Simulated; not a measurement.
# The cluster Si₆Mo−: structure and electronic state

Aim: characterise the cluster Si₆Mo− as a doublet: its structure, frontier levels and distribution of charge and spin.

Computed with an electronic-structure code, Gaussian basis. Level: UKS PBE0-D4/def2-TZVPD.

Levels to be run: a search for the lowest solution at PBE-D4/def2-SVP; a single point at PBE0-D4/def2-TZVPD.

6 further runs of the same task are left out: 2 that didn't finish, 4 set aside as unsound or not needed.

### Step 1. The relaxed structure

The geometry is that of the doublet, from an earlier relaxation (PBE-D4/def2-SVPD). At that level it is the lowest of the isomers that a small search found.

7 atoms, charge -1, spin multiplicity 2.

Atoms are counted from 1 here; the program's logs count them from 0.

Bond lengths: Mo1–Si2 2.675 Å, Mo1–Si3 2.675 Å, Mo1–Si4 2.437 Å, Mo1–Si5 2.437 Å, Mo1–Si6 2.675 Å, Mo1–Si7 2.438 Å, Si2–Si4 2.338 Å, Si2–Si5 2.338 Å, Si3–Si4 2.339 Å, Si3–Si7 2.338 Å, Si5–Si6 2.339 Å, Si6–Si7 2.338 Å. Angles: Si2–Mo1–Si3 82.6°, Si2–Mo1–Si4 54.2°, Si2–Mo1–Si5 54.2°, Si2–Mo1–Si6 82.6°, Si2–Mo1–Si7 119.0°, Si3–Mo1–Si4 54.2°, Si3–Mo1–Si5 119.0°, Si3–Mo1–Si6 82.6°, Si3–Mo1–Si7 54.2°, Si4–Mo1–Si5 108.3°, Si4–Mo1–Si6 119.0°, Si4–Mo1–Si7 108.3°, Si5–Mo1–Si6 54.2°, Si5–Mo1–Si7 108.3°, Si6–Mo1–Si7 54.2°, Mo1–Si2–Si4 57.7°, Mo1–Si2–Si5 57.7°, Si4–Si2–Si5 115.3° and more.

Mo takes a core potential in the def2 sets. No spin-orbit coupling is included. The ion is computed in the gas phase, without counter-ions or solvent.

Bonds by kind at the end (by distance):

```
 bond  count  shortest (Å)  longest (Å)
Mo–Si      6         2.437        2.675
Si–Si      6         2.338        2.339
```

### Step 2. Searching for the lowest solution, PBE-D4/def2-SVP

start.molden holds the orbitals of an earlier run on this state, given as this run's starting guess.

Input file in.yaml:

```yaml
crystal:
  periodic: [false, false, false]
  atoms:
    - {symbol: Mo, position_ang: [-1.021322, -0.432367, 0.066107]}
    - {symbol: Si, position_ang: [0.977150, -0.960934, -1.631371]}
    - {symbol: Si, position_ang: [-0.230840, 2.091434, -0.333980]}
    - {symbol: Si, position_ang: [-0.674430, 0.626245, -2.101812]}
    - {symbol: Si, position_ang: [0.666985, -2.167748, 0.347407]}
    - {symbol: Si, position_ang: [0.967601, -0.404961, 1.854385]}
    - {symbol: Si, position_ang: [-0.685144, 1.248322, 1.799263]}
basis:
  gaussian: {orbitals: def2-SVP, initial_orbitals: start.molden}
total_charge: -1
magnetization: {spin_polarized: true, initial_magnetization: 1}
hamiltonian: {xc: pbe, dispersion: d4}
output: {orbitals: {seedname: orbitals}}
```

The run is started by

```
dft run in.yaml --threads 4 --pin off --events-out ev --progress --plain --max-ram 8704MiB
```

What it wrote:

```text
Functional definition: PBE
  name "PBE"
  cite "Perdew, Burke & Ernzerhof, Phys. Rev. Lett. 77, 3865 (1996) doi:10.1103/PhysRevLett.77.3865"
  parent pbe
  parameter kappa = 0.804
  parameter beta = 0.06672455060314922
  exchange = pbe_x(kappa = kappa, mu = beta*pi^2/3)
  correlation = pbe_c(beta = beta)
1479 factors; their error is unknown
mean field evaluation 1: about -49018.3891 eV, gradient 1.9e2 eV
mean field evaluation 2: about -49045.1053 eV, gradient 3.4e1 eV
mean field evaluation 4: about -49079.1300 eV, gradient 1.1e1 eV
mean field evaluation 8: about -49085.2814 eV, gradient 1.4e-1 eV
mean field evaluation 16: about -49068.9423 eV, gradient 5.6e1 eV
mean field evaluation 32: about -49083.0792 eV, gradient 1.1e0 eV
mean field -49085.28186729 eV, -1803.8508374240 hartree, gradient 1.9e-5 eV, S^2 0.764005; 5 other end points of the search recorded, 0 dependent functions left out
reference -49085.28190794 eV, -1803.8508389177 hartree; 50, 49 occupied and 89, 90 virtual orbitals, 1479 factors
Total energy: -49086.08373745 eV, -1803.8803056087 hartree
```

Wall time 12 s (4 threads of Arm Neoverse V1, shared host).

Report: HOMO -0.43 eV, LUMO 0.63 eV (over both spins); ⟨S²⟩ 0.764 (pure: 0.75).

### Step 3. Single point, PBE0-D4/def2-TZVPD

in.yaml: that of step 2 with these lines changed.

```diff
@@ -11,6 +11,7 @@
 basis:
-  gaussian: {orbitals: def2-SVP, initial_orbitals: start.molden}
+  gaussian: {orbitals: def2-TZVPD, initial_orbitals: start.molden}
 total_charge: -1
 magnetization: {spin_polarized: true, initial_magnetization: 1}
-hamiltonian: {xc: pbe, dispersion: d4}
+hamiltonian: {xc: pbe0, dispersion: d4}
+scf: {omitted_lower_state_checks: [starts]}
 output: {orbitals: {seedname: orbitals}}
```

Same command.

What it wrote:

```text
Functional definition: PBE0
  name "PBE0"
  cite "Adamo & Barone, J. Chem. Phys. 110, 6158 (1999) doi:10.1063/1.478522"
  cite "Perdew, Burke & Ernzerhof, Phys. Rev. Lett. 77, 3865 (1996) doi:10.1103/PhysRevLett.77.3865"
  parent pbe
  parameter a = 0.25
  parameter kappa = 0.804
  parameter beta = 0.06672455060314922
  exchange = (1 - a)*pbe_x(kappa = kappa, mu = beta*pi^2/3) + a*exact_x
  correlation = pbe_c(beta = beta)
these checks for a lower state are left out or cut short: starts
2154 factors; their error is unknown
mean field evaluation 1: about -49100.7771 eV, gradient 1.1e2 eV
mean field evaluation 2: about -49104.0754 eV, gradient 4.2e0 eV
mean field evaluation 4: about -49104.3220 eV, gradient 2.6e-1 eV
mean field evaluation 8: about -49104.3240 eV, gradient 2.8e-5 eV
mean field -49104.32404505 eV, -1804.5506245494 hartree, gradient 2.8e-5 eV, S^2 0.782469; 0 other end points of the search recorded, 0 dependent functions left out
reference -49104.32407721 eV, -1804.5506257310 hartree; 50, 49 occupied and 248, 249 virtual orbitals, 2154 factors
Total energy: -49105.01986948 eV, -1804.5761956256 hartree
Checks for a lower state left out: starts
```

It took 34 s on 4 threads of Arm Neoverse V1, shared host; peak memory 1.9 GiB.

HOMO -1.49 eV, LUMO 1.05 eV (over both spins); ⟨S²⟩ 0.782 (pure: 0.75).

Mulliken charges, from this run's orbitals:

```
atom  value (e)
 Mo1       0.21
 Si2       0.02
 Si3       0.02
 Si4      -0.42
 Si5      -0.42
 Si6       0.02
 Si7      -0.42
```

Mulliken spin populations:

```
atom  value (e)
 Mo1       1.23
 Si2      -0.01
 Si3      -0.01
 Si4      -0.07
 Si5      -0.07
 Si6      -0.01
 Si7      -0.07
```

Largest Mayer bond orders: Mo1–Si4 1.15; Mo1–Si5 1.15; Mo1–Si7 1.15; Si2–Si4 0.88; Si2–Si5 0.88; Si3–Si4 0.88; Si3–Si7 0.88; Si5–Si6 0.88; Si6–Si7 0.88; Mo1–Si2 0.67.

### Step 4. What came out

| quantity | value |
| --- | --- |
| point group | C3v |
| near neighbours of the metal | Si 2.67, Si 2.67, Si 2.44, Si 2.44, Si 2.67, Si 2.44 Å |
| HOMO, LUMO at PBE0-D4/def2-TZVPD (over both spins) | -1.49, 1.05 eV |
| ⟨S²⟩ | 0.782 |
| charge on the metal (Mulliken, PBE0-D4/def2-TZVPD) | +0.21 e |
| spin on the metal (Mulliken) | 1.23 |

In words: The metal has 6 near neighbours by the distance rule, from 2.44 to 2.67 Å. Of 1 unpaired electron, 1.23 sit on the metal by Mulliken's count, more than all: the ligands carry opposite spin. No usable vibrations, so a minimum isn't proven. Whether this spin is the lowest isn't tested here.
